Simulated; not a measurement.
# La2S3: field gradients as cell or settings change, part 4 of 4

More tests of how the quadrupolar parameters of La2S3 respond to changes of cell, atoms or settings. The cell is a structure deposited in the COD. Its positions were relaxed in an earlier run. Planned: a check of grid; a check of dr2_threshold with preconditioner; a check of grid with shift; z stretched by +4 %.

DFT, r2SCAN, plane-wave PAW, default files, scalar-relativistic, as far as a step names no other. Earlier steps stand in the parts before.

### 5 Z stretched by +4 %

Contents of input.yaml:

```yaml
crystal:
  lattice:
    - [7.66, 0.0, 0.0]
    - [0.0, 4.22, 0.0]
    - [0.0, 0.0, 16.588]
  atoms:
    - { symbol: La, position: [0.1476867214, 0.25, 0.204904798] }
    - { symbol: La, position: [0.3523132786, 0.75, 0.704904798] }
    - { symbol: La, position: [0.6476867214, 0.25, 0.295095202] }
    - { symbol: La, position: [0.8523132786, 0.75, 0.795095202] }
    - { symbol: La, position: [0.7639390264, 0.25, 0.5441042768] }
    - { symbol: La, position: [0.7360609736, 0.75, 0.0441042768] }
    - { symbol: La, position: [0.2639390264, 0.25, 0.9558957232] }
    - { symbol: La, position: [0.2360609736, 0.75, 0.4558957232] }
    - { symbol: S, position: [0.013816294, 0.25, 0.3907715069] }
    - { symbol: S, position: [0.486183706, 0.75, 0.8907715069] }
    - { symbol: S, position: [0.513816294, 0.25, 0.1092284931] }
    - { symbol: S, position: [0.986183706, 0.75, 0.6092284931] }
    - { symbol: S, position: [0.1463492569, 0.25, 0.7801531201] }
    - { symbol: S, position: [0.3536507431, 0.75, 0.2801531201] }
    - { symbol: S, position: [0.6463492569, 0.25, 0.7198468799] }
    - { symbol: S, position: [0.8536507431, 0.75, 0.2198468799] }
    - { symbol: S, position: [0.3708047823, 0.25, 0.5668171992] }
    - { symbol: S, position: [0.1291952176, 0.75, 0.0668171992] }
    - { symbol: S, position: [0.8708047824, 0.25, 0.9331828008] }
    - { symbol: S, position: [0.6291952176, 0.75, 0.4331828008] }
kpoints:
  mp_grid: { grid: [3, 5, 2] }
scf:
  occupations: { method: fermi_dirac, width: 0.02 }
hamiltonian:
  xc: r2scan
  pseudopotentials: { kind: paw }
output:
  forces: true
  stress: true
  populations: true
  efg:
    quadrupole_moments_barn: { La: 0.206, S: -0.0694 }
    contact_densities: true
  write_density: true
  write_potential: true
  elf: true
  volumetric_format: npy
```

On the command line:

```sh
dft run input.yaml --threads 4 --pin off --max-ram 8192MiB --backend cpu --events-out ev --progress --plain --runs-dir out
```

Log:

```text
Warning: RAYON_NUM_THREADS=4 ignored (pool sized by the plan → 4); use --threads N
La: projections on atomic orbitals take those of the free atom [Kr 4d10] 4f0 5s2 5p6 5d1 6s2, of charge +0.00 (hamiltonian.pseudopotentials.projection_atoms); the dataset's partial waves leave at most 1.9e-5 of an orbital's norm unspanned inside its sphere
La: output.efg is read without spin–orbit coupling, which moves field gradients at and beside such atoms by some per cent and up to a factor of two; PAW files take it under magnetization.noncollinear and magnetization.spin_orbit
Engine: dft, x86_64-unknown-linux-gnu
Pseudopotentials: kind: paw
Pseudopotential: La, paw, valence charge 11, recommended cutoff 500 eV (meta_gga), La.paw
Pseudopotential: S, paw, valence charge 6, recommended cutoff 500 eV (meta_gga), S.paw
Functional definition: r2SCAN
  parameter k0 = 0.174
  parameter k1 = 0.065
  parameter a1 = 4.9479
  exchange = r2scan_x(k0 = k0, k1 = k1, a1 = a1)
  correlation = r2scan_c
Crystal: 20 atoms, lattice volume = 536.210 Å³
Basis set: ecut = 500 eV, 13569 PW (Γ), exchange–correlation on 240×128×500 points (64 copies of the dense FFT grid, shifted against one another)
Bands: 100, of which v1, the nominal top of the filled ones, is band 80 counted from 1 (79 counted from 0)
Symmetry: 8 space group operations
Space group: Pnma (ITA 62), of the structure as read, at distance tolerance 8.1e-5 Å
k-points: 12 of 30
Non-local potential: La, projectors of the file, l = 0: 3, l = 1: 2, l = 2: 2, l = 3: 3
Non-local potential: S, projectors of the file, l = 0: 2, l = 1: 2, l = 2: 2
PAW form: soft (Blöchl's): semilocal exchange-correlation on the pseudo side does not see the compensation charge
PAW frozen core: La, regenerated for the run's functional (the file was generated under x = pbe(κ = 0.804, μ = 0.2195149727645171), c = pbe(β = 0.06672455060314922))
PAW frozen core: S, regenerated for the run's functional (the file was generated under x = pbe(κ = 0.804, μ = 0.2195149727645171), c = pbe(β = 0.06672455060314922))
PAW one-centre angular grid: La, 974 points (default); XC on 160 Gauss nodes
PAW one-centre angular grid: S, 302 points (default); XC on 160 Gauss nodes
Initial density: superposition of atomic densities (neutral atoms: chi_scale 0, normalization atom), corrected by the library's trained network
Initial wavefunctions: pseudopotential atomic-orbital guess
Functional: x = r2scan, c = r2scan; τ floored in thin density (d = 2e-4 eV/Å³)
SCF iter   1: F=—  HF=-61036.869385 eV  |F-HF|=—  |Δ(HF+E_count)|=         —  Δρ=8.44e-3  dr2=6.20e-1  dr2_τ=8.35e-2  ethr=1.77e-3  ⟨swp⟩=8.0  Hψ=6013  notcnv=0  defer=26
preconditioner: auto → Resta (q_TF=auto, 2.230 Å⁻¹)  ε∞=3.8  [insulator: Δε(μ)=1.590 eV  Ē_g=11.428 eV  σ=0.020 eV  W_gap=1.00  n_scr=96 (ndim 8)  ℏωp=19.2 eV  f_vac=0.001  D(μ)=0.00/eV (n_scr^D=0)  ε∞_Penn≈3.8]
SCF iter   2: F=—  HF=-61037.071278 eV  |F-HF|=—  |Δ(HF+E_count)|=   2.02e-1  Δρ=3.75e-3  dr2=8.87e-2  dr2_τ=5.56e-3  ethr=3.87e-4  ⟨swp⟩=5.1  Hψ=2438  notcnv=0  defer=185
SCF iter   3: F=—  HF=-61037.062491 eV  |F-HF|=—  |Δ(HF+E_count)|=   8.79e-3  Δρ=1.12e-3  dr2=4.74e-3  dr2_τ=1.83e-4  ethr=5.54e-5  ⟨swp⟩=6.1  Hψ=2200  notcnv=0  defer=185
SCF iter   4: F=—  HF=-61037.064134 eV  |F-HF|=—  |Δ(HF+E_count)|=   1.64e-3  Δρ=2.55e-4  dr2=6.38e-4  dr2_τ=1.69e-5  ethr=2.96e-6  ⟨swp⟩=3.0  Hψ=2125  notcnv=0  defer=185
SCF iter   5: F=—  HF=-61037.064089 eV  |F-HF|=—  |Δ(HF+E_count)|=   4.54e-5  Δρ=7.64e-5  dr2=5.21e-5  dr2_τ=9.39e-7  ethr=3.99e-7  ⟨swp⟩=2.0  Hψ=1526  notcnv=0  defer=185
SCF iter   6: F=—  HF=-61037.063928 eV  |F-HF|=—  |Δ(HF+E_count)|=   1.61e-4  Δρ=2.92e-5  dr2=9.17e-6  dr2_τ=3.19e-7  ethr=3.26e-8  ⟨swp⟩=2.0  Hψ=2021  notcnv=0  defer=185
SCF iter   7: F=—  HF=-61037.063926 eV  |F-HF|=—  |Δ(HF+E_count)|=   1.51e-6  Δρ=6.81e-6  dr2=3.89e-7  dr2_τ=1.01e-8  ethr=5.73e-9  ⟨swp⟩=2.0  Hψ=1462  notcnv=0  defer=185
SCF iter   8: F=-61037.063927 eV  HF=-61037.063927 eV  |F-HF|=5.09e-9  |Δ(HF+E_count)|=   6.34e-8  Δρ=1.88e-6  dr2=2.77e-8  dr2_τ=1.26e-9  ethr=6.25e-11  ⟨swp⟩=24.8  Hψ=11489  notcnv=0
SCF 1 converged in 8 iterations: F = -61037.063927 eV  dr2 = 2.77e-8
SCF converged after 8 iterations
Free energy (F): -61037.063927 eV
Harris-Foulkes:  -61037.063927 eV  (|F-HF|=5.09e-9)
Internal energy: -61037.063927 eV  (E = F + TS)
E sigma→0 (E₀):  -61037.063927 eV
Fermi energy:    8.186152 eV
--- Per-component energies (eV) ---
  E_band       = -495.715916
  E_kinetic    = 2792.323779
  E_local      = -4044.975657  (includes V_loc(G=0)·N_el)
  E_nonlocal   = 1093.667391
  E_hartree    = 1265.977498
  E_xc         = -2159.679665
  E_vxc        = -2415.270400  (∫ρ·V_xc dr)
  E_paw        = -50819.090386  (= ΣΔE_a)
  E_vpaw       = -570.079263  (= ΣTr[D̂ρ^β])
  E_aug_tail   = 0.000013  (compensation charges beyond the density's cutoff)
  E_vtau       = 116.660565  (kinetic-family band-sum trace: ∫τ·v_τ [+ j·A + Jᵃ·Aᵃ] dr)
  E_ewald      = -9164.517797
  E_core_change = -0.769102  (= ΣΔE_core)
  E_smearing   = -0.000000  (= −TS)
  E_closure    = -0.000000  (closes the sum)
  Σ components = -61037.063927   (vs F -61037.063927, Δ=0.00e0)
--- Forces (eV/Å), atoms counted from 1 ---
  atom   1  La     0.09670269     0.00000000    -0.16808829
  atom   2  La    -0.09670269     0.00000000    -0.16808829
  atom   3  La     0.09670269     0.00000000     0.16808829
  atom   4  La    -0.09670269     0.00000000     0.16808829
  atom   5  La    -0.05532739     0.00000000     0.00061779
  atom   6  La     0.05532739     0.00000000     0.00061779
  atom   7  La    -0.05532739     0.00000000    -0.00061779
  atom   8  La     0.05532739     0.00000000    -0.00061779
  atom   9  S      0.08593681     0.00000000     0.11947394
  atom  10  S     -0.08593681    -0.00000000     0.11947394
  atom  11  S      0.08593681     0.00000000    -0.11947394
  atom  12  S     -0.08593681    -0.00000000    -0.11947394
  atom  13  S      0.00092944    -0.00000000     0.10332114
  atom  14  S     -0.00092944    -0.00000000     0.10332114
  atom  15  S      0.00092944    -0.00000000    -0.10332114
  atom  16  S     -0.00092944    -0.00000000    -0.10332114
  atom  17  S      0.06154443     0.00000000     0.09718937
  atom  18  S     -0.06154443     0.00000000     0.09718937
  atom  19  S      0.06154443     0.00000000    -0.09718937
  atom  20  S     -0.06154443     0.00000000    -0.09718937
  max |Σ_I F_I| component: 5.55e-17 eV/Å
--- Stress (GPa, compression-positive) ---
       -2.926087       0.000000       0.000000
        0.000000      -3.690390       0.000000
        0.000000       0.000000      -5.283615
  P = ⅓ Tr σ = -3.9667 GPa (-39.667 kbar)
--- PAW observables at the nuclei: V_zz in 10²¹ V/m², potentials from the cell's mean, atoms counted from 1 ---
  atom   1  La V_zz =    -7.604441   η = 0.1523   by run symmetry: allowed   C_q = -37.8782 MHz
            electrostatic potential = -9871.377153 V   contact ρ = 2245793.780907 e/Å³
  atom   2  La V_zz =    -7.604441   η = 0.1523   by run symmetry: allowed   C_q = -37.8782 MHz
            electrostatic potential = -9871.377153 V   contact ρ = 2245793.780907 e/Å³
  atom   3  La V_zz =    -7.604441   η = 0.1523   by run symmetry: allowed   C_q = -37.8782 MHz
            electrostatic potential = -9871.377153 V   contact ρ = 2245793.780907 e/Å³
  atom   4  La V_zz =    -7.604441   η = 0.1523   by run symmetry: allowed   C_q = -37.8782 MHz
            electrostatic potential = -9871.377153 V   contact ρ = 2245793.780907 e/Å³
  atom   5  La V_zz =    -6.393631   η = 0.6278   by run symmetry: allowed   C_q = -31.8470 MHz
            electrostatic potential = -9871.922926 V   contact ρ = 2245797.689102 e/Å³
  atom   6  La V_zz =    -6.393631   η = 0.6278   by run symmetry: allowed   C_q = -31.8470 MHz
            electrostatic potential = -9871.922926 V   contact ρ = 2245797.689102 e/Å³
  atom   7  La V_zz =    -6.393631   η = 0.6278   by run symmetry: allowed   C_q = -31.8470 MHz
            electrostatic potential = -9871.922926 V   contact ρ = 2245797.689102 e/Å³
  atom   8  La V_zz =    -6.393631   η = 0.6278   by run symmetry: allowed   C_q = -31.8470 MHz
            electrostatic potential = -9871.922926 V   contact ρ = 2245797.689102 e/Å³
  atom   9  S  V_zz =    -4.054693   η = 0.3562   by run symmetry: allowed   C_q = +6.8041 MHz
            electrostatic potential = -1636.006708 V   contact ρ = 19736.328690 e/Å³
  atom  10  S  V_zz =    -4.054693   η = 0.3562   by run symmetry: allowed   C_q = +6.8041 MHz
            electrostatic potential = -1636.006708 V   contact ρ = 19736.328690 e/Å³
  atom  11  S  V_zz =    -4.054693   η = 0.3562   by run symmetry: allowed   C_q = +6.8041 MHz
            electrostatic potential = -1636.006708 V   contact ρ = 19736.328690 e/Å³
  atom  12  S  V_zz =    -4.054693   η = 0.3562   by run symmetry: allowed   C_q = +6.8041 MHz
            electrostatic potential = -1636.006708 V   contact ρ = 19736.328690 e/Å³
  atom  13  S  V_zz =    +3.024818   η = 0.7144   by run symmetry: allowed   C_q = -5.0759 MHz
            electrostatic potential = -1635.678761 V   contact ρ = 19736.106115 e/Å³
  atom  14  S  V_zz =    +3.024818   η = 0.7144   by run symmetry: allowed   C_q = -5.0759 MHz
            electrostatic potential = -1635.678761 V   contact ρ = 19736.106115 e/Å³
  atom  15  S  V_zz =    +3.024818   η = 0.7144   by run symmetry: allowed   C_q = -5.0759 MHz
            electrostatic potential = -1635.678761 V   contact ρ = 19736.106115 e/Å³
  atom  16  S  V_zz =    +3.024818   η = 0.7144   by run symmetry: allowed   C_q = -5.0759 MHz
            electrostatic potential = -1635.678761 V   contact ρ = 19736.106115 e/Å³
  atom  17  S  V_zz =    -2.553448   η = 0.6858   by run symmetry: allowed   C_q = +4.2849 MHz
            electrostatic potential = -1635.894052 V   contact ρ = 19736.322216 e/Å³
  atom  18  S  V_zz =    -2.553448   η = 0.6858   by run symmetry: allowed   C_q = +4.2849 MHz
            electrostatic potential = -1635.894052 V   contact ρ = 19736.322216 e/Å³
  atom  19  S  V_zz =    -2.553448   η = 0.6858   by run symmetry: allowed   C_q = +4.2849 MHz
            electrostatic potential = -1635.894052 V   contact ρ = 19736.322216 e/Å³
  atom  20  S  V_zz =    -2.553448   η = 0.6858   by run symmetry: allowed   C_q = +4.2849 MHz
            electrostatic potential = -1635.894052 V   contact ρ = 19736.322216 e/Å³
--- Band table (eV; the first three rows and the last of 12) ---
  k-point 0: bands = ["-25.5682", "-25.5680", "-25.5427", "-25.5427", "-25.1277", "-25.1275", "-25.1133", "-25.1133", "-9.2646", "-9.2623", "-9.0053", "-8.9509", "-8.9308", "-8.8737", "-8.7277", "-8.7120", "-8.6798", "-8.6773", "-8.6736", "-8.6324", "-8.6134", "-8.6130", "-8.5759", "-8.4663", "-8.4533", "-8.4308", "-8.3404", "-8.3397", "-8.3375", "-8.3343", "-8.2959", "-8.2957", "-4.6725", "-4.3764", "-4.1214", "-3.8167", "-3.7538", "-3.6792", "-3.6508", "-3.6289", "-3.5154", "-3.4317", "-3.2676", "-3.2241", "3.9783", "4.0629", "4.4417", "4.6680", "4.7127", "4.9661", "4.9666", "4.9821", "5.1906", "5.2515", "5.3328", "5.4148", "5.5234", "5.6720", "5.6727", "5.7682", "5.7888", "5.8120", "5.8664", "5.9161", "5.9210", "6.0713", "6.1984", "6.3075", "6.3282", "6.3556", "6.4272", "6.6175", "6.6291", "6.6618", "6.7168", "7.0382", "7.0393", "7.0446", "7.4095", "7.4391", "8.9019", "9.4249", "9.8220", "10.1684", "10.2831", "10.3525", "10.3739", "10.3945", "10.5114", "10.5823", "10.6075", "10.6146", "10.6242", "10.6373", "10.6387", "10.6460", "10.6784", "10.6844", "10.7392", "10.7456"]
  k-point 1: bands = ["-25.5681", "-25.5681", "-25.5427", "-25.5427", "-25.1276", "-25.1276", "-25.1133", "-25.1133", "-9.2631", "-9.2631", "-8.9726", "-8.9726", "-8.9185", "-8.9185", "-8.7182", "-8.7182", "-8.6786", "-8.6786", "-8.6492", "-8.6492", "-8.6132", "-8.6132", "-8.5092", "-8.5092", "-8.4495", "-8.4495", "-8.3386", "-8.3386", "-8.3371", "-8.3371", "-8.2958", "-8.2958", "-4.5595", "-4.5595", "-3.9434", "-3.9434", "-3.7030", "-3.7030", "-3.6437", "-3.6437", "-3.4793", "-3.4793", "-3.2403", "-3.2403", "3.9990", "3.9990", "4.5848", "4.5848", "4.9338", "4.9338", "4.9736", "4.9736", "5.0226", "5.0226", "5.5124", "5.5124", "5.5628", "5.5628", "5.6762", "5.6762", "5.7906", "5.7906", "5.9158", "5.9158", "6.0088", "6.0088", "6.1658", "6.1658", "6.3465", "6.3465", "6.5288", "6.5288", "6.6956", "6.6956", "7.0393", "7.0393", "7.0474", "7.0474", "7.2798", "7.2798", "9.1235", "9.1235", "10.0685", "10.0685", "10.2459", "10.2459", "10.4102", "10.4102", "10.5899", "10.5899", "10.6050", "10.6050", "10.6245", "10.6245", "10.6322", "10.6322", "10.6701", "10.6701", "10.7478", "10.7478"]
  k-point 2: bands = ["-25.5614", "-25.5613", "-25.5366", "-25.5366", "-25.1196", "-25.1195", "-25.1080", "-25.1080", "-9.1883", "-9.1845", "-8.9602", "-8.9250", "-8.9106", "-8.8844", "-8.8809", "-8.8616", "-8.7518", "-8.7461", "-8.7067", "-8.6947", "-8.5989", "-8.5781", "-8.5364", "-8.5011", "-8.4823", "-8.4823", "-8.4630", "-8.4326", "-8.4167", "-8.3957", "-8.3340", "-8.3332", "-4.3403", "-4.1232", "-4.0396", "-3.8759", "-3.7377", "-3.7230", "-3.6630", "-3.6524", "-3.5082", "-3.4686", "-3.3836", "-3.3760", "4.3716", "4.4068", "4.5781", "4.6123", "4.7955", "4.8695", "4.9167", "5.0258", "5.0297", "5.0960", "5.1775", "5.2316", "5.3039", "5.3406", "5.7153", "5.7632", "5.8400", "5.8532", "5.8962", "5.9160", "5.9680", "6.0152", "6.0285", "6.0359", "6.2243", "6.2582", "6.2903", "6.6465", "6.6524", "6.7167", "6.7541", "6.8358", "6.9358", "7.0609", "7.1745", "7.2242", "9.4576", "9.8273", "9.9182", "10.3340", "10.3508", "10.4421", "10.4463", "10.4507", "10.4803", "10.4948", "10.5195", "10.5635", "10.6294", "10.6335", "10.6420", "10.6790", "10.6800", "10.7021", "10.7079", "10.7240"]
  k-point 11: bands = ["-25.5444", "-25.5444", "-25.5326", "-25.5326", "-25.1042", "-25.1042", "-25.1016", "-25.1016", "-9.1487", "-9.1487", "-9.0440", "-9.0440", "-8.9892", "-8.9892", "-8.9000", "-8.9000", "-8.8131", "-8.8131", "-8.7463", "-8.7463", "-8.7179", "-8.7179", "-8.6965", "-8.6965", "-8.4307", "-8.4307", "-8.4020", "-8.4020", "-8.3866", "-8.3866", "-8.3516", "-8.3516", "-4.1274", "-4.1274", "-3.9409", "-3.9409", "-3.7605", "-3.7605", "-3.7223", "-3.7223", "-3.4138", "-3.4138", "-3.3544", "-3.3544", "4.3132", "4.3132", "4.5017", "4.5017", "4.6955", "4.6955", "4.8468", "4.8468", "4.9432", "4.9432", "5.1687", "5.1687", "5.2721", "5.2721", "5.5472", "5.5472", "5.7535", "5.7535", "5.8488", "5.8488", "6.0654", "6.0654", "6.2020", "6.2020", "6.3088", "6.3088", "6.4309", "6.4309", "6.5931", "6.5931", "6.7043", "6.7043", "6.9316", "6.9316", "7.1854", "7.1854", "9.9950", "9.9950", "10.1716", "10.1716", "10.4586", "10.4586", "10.5354", "10.5354", "10.6068", "10.6068", "10.6254", "10.6254", "10.6663", "10.6663", "10.6836", "10.6836", "10.7123", "10.7123", "10.7246", "10.7246"]
--- Löwdin populations: 20 sites ---
  site symbol       q [e]
     0     La     10.2685
     1     La     10.2685
     2     La     10.2685
     3     La     10.2685
     4     La     10.3060
     5     La     10.3060
     6     La     10.3060
     7     La     10.3060
     8      S      6.4730
     9      S      6.4730
    10      S      6.4730
    11      S      6.4730
    12      S      6.4050
    13      S      6.4050
    14      S      6.4050
    15      S      6.4050
    16      S      6.4497
    17      S      6.4497
    18      S      6.4497
    19      S      6.4497
  spilling = 0.002446 (of n_electrons = 160.000000)
```

Wall time 21 s (4 threads of an x86-64 CPU, shared host); peak memory 3.1 GiB.

The run ends with gap on the mesh 1.46 eV, largest force 0.194 eV/Å, pressure -4.0 GPa.

What changed since step 1 (V_zz in 10²¹ V/m²):

```tsv
site	atoms	V_zz, r2SCAN relaxed	V_zz, changed cell	η, r2SCAN relaxed	η, changed cell
La1	1, 2, 3, …	-7.59	-7.60	0.48	0.15
La5	5, 6, 7, …	-4.95	-6.39	0.43	0.63
S9	9, 10, 11, …	-3.73	-4.05	0.20	0.36
S13	13, 14, 15, …	3.38	3.02	0.76	0.71
S17	17, 18, 19, …	-2.32	-2.55	0.97	0.69
```

The sizes of the gradients above 0.15 moved by 10 % in the median, 29 % at the site that moves most (small gradients counted from 0.15; La5, -4.95 to -6.39).

Fractional positions are held here; bonds stretch or shrink with the cell.

Density in a lattice plane of the grid's cell (edges 7.66 and 16.59 Å, at 0.250 of the third edge), which holds La and S.

Ten even steps from '0' (0.01 e/Å³) to '9' (1.68 e/Å³):
```
318892000356
202530000266
012100000000
165400001000
156300156300
000000165400
000000012100
000266202530
000355318892
000021003861
320000000001
161000000005
641000035203
000000298800
068300068300
298700000000
035203541000
000005261000
000001320000
003861000021
```
Columns run along the first of these edges and rows up along the second, over one cell in 12 and 20 even steps from the bottom left corner. Atoms in the plane (fractional): La at (0.15, 0.20), La at (0.65, 0.30), La at (0.76, 0.54), La at (0.26, 0.96), S at (0.01, 0.39), S at (0.51, 0.11), S at (0.15, 0.78), S at (0.65, 0.72), S at (0.37, 0.57), S at (0.87, 0.93).

ELF in the same plane.

Values, 12 rows by 6 columns:
```
0.84 0.73 0.85 0.03 0.27 0.45
0.29 0.88 0.22 0.02 0.06 0.23
0.79 0.69 0.47 0.78 0.68 0.46
0.02 0.07 0.24 0.30 0.88 0.23
0.03 0.29 0.44 0.83 0.74 0.83
0.15 0.09 0.82 0.46 0.74 0.85
0.48 0.74 0.02 0.03 0.05 0.54
0.86 0.48 0.04 0.43 0.76 0.15
0.20 0.84 0.04 0.23 0.85 0.05
0.44 0.78 0.12 0.86 0.48 0.04
0.03 0.05 0.56 0.51 0.75 0.02
0.47 0.74 0.87 0.13 0.08 0.83
```
Columns run along the first of these edges and rows up along the second, over one cell in 6 and 12 even steps from the bottom left corner. Atoms in the plane (fractional): La at (0.15, 0.20), La at (0.65, 0.30), La at (0.76, 0.54), La at (0.26, 0.96), S at (0.01, 0.39), S at (0.51, 0.11), S at (0.15, 0.78), S at (0.65, 0.72), S at (0.37, 0.57), S at (0.87, 0.93).

Both are smooth fields of the valence electrons: close to the nuclei they are not physical.

The highest ELF values outside the cores: 0.89 in the shell around S, 0.8 Å from S.

### 6 From gradients to spectra (values of step 5)

These are for the changed cell of step 5 (z stretched by +4 %, ions not relaxed; gap on the mesh 1.46 eV, largest force 0.194 eV/Å, pressure -4.0 GPa).

¹³⁹La (I = 7/2, Q = 206.0 mb) at 35.2 T, Larmor frequency 213.4 MHz. Second-order quadrupolar shifts of the central transition; chemical shifts are not computed, so all sites share one zero.

```tsv
site	count	C_Q (MHz)	η	ν_Q (MHz)	δ_QIS (ppm)
La1	4	-37.9	0.15	2.71	-81.0
La5	4	-31.8	0.63	2.27	-64.3
```

¹³⁹La central transition, under fast magic-angle spinning:

(kHz, intensity): (-44.2, 1), (-40.7, 4), (-37.2, 4), (-33.7, 5), (-30.3, 14), (-26.8, 56), (-23.3, 61), (-19.8, 59), (-16.4, 94), (-12.9, 93), (-9.4, 100), (-5.9, 75), (-2.5, 27), (1.0, 2)

### 7 Results

The summary covers parts 1 to 4.

| quantity | value |
| --- | --- |
| state (step 1) | gap on the mesh 1.39 eV, largest force 0.004 eV/Å, pressure -1.5 GPa |
| V_zz by site, step 1 (10²¹ V/m²) | La1 -7.59, La5 -4.95, S9 -3.73, S13 3.38, S17 -2.32 |
| largest C_Q in size, step 1 | 37.8 MHz, ¹³⁹La at La1 |
| step 2 (kpoints.mp_grid.grid = [1, 2, 1]) against step 1 | 9 % in the median, 24 % at the site that moves most (small gradients counted from 0.15; La1, -7.59 to -9.39), with a change of sign at La5; coarse settings |
| step 3 (scf.convergence.dr2_threshold = 0.0001, scf.mixing.preconditioner = resta) against step 1 | less than 0.1 % at any site; coarse settings |
| step 4 (kpoints.mp_grid.grid = [4, 6, 2], kpoints.mp_grid.shift = [0.5, 0.5, 0.5]) against step 1 | 0.1 % in the median, 0.1 % at the site that moves most (small gradients counted from 0.15; S9, -3.731 to -3.725) |
| step 5 (z stretched by +4 %) against step 1 | 10 % in the median, 29 % at the site that moves most (small gradients counted from 0.15; La5, -4.95 to -6.39) |

In words: Site La1 (8 S at 2.90–3.19 Å) carries the largest gradient. Against step 1, step 5 (z stretched by +4 %) moves the gradients by up to 29 % at the worst site (10 % in the median). For step 5: at 35.2 T the ¹³⁹La line of the largest coupling listed spans about 39 kHz under magic-angle spinning and 100 kHz static, from the quadrupolar part alone (no shift anisotropy). The gap, too, lacks spin–orbit coupling.

The gaps are Kohn-Sham values of a semilocal functional, not quasiparticle or optical gaps. Such gaps usually fall short of the measured ones.
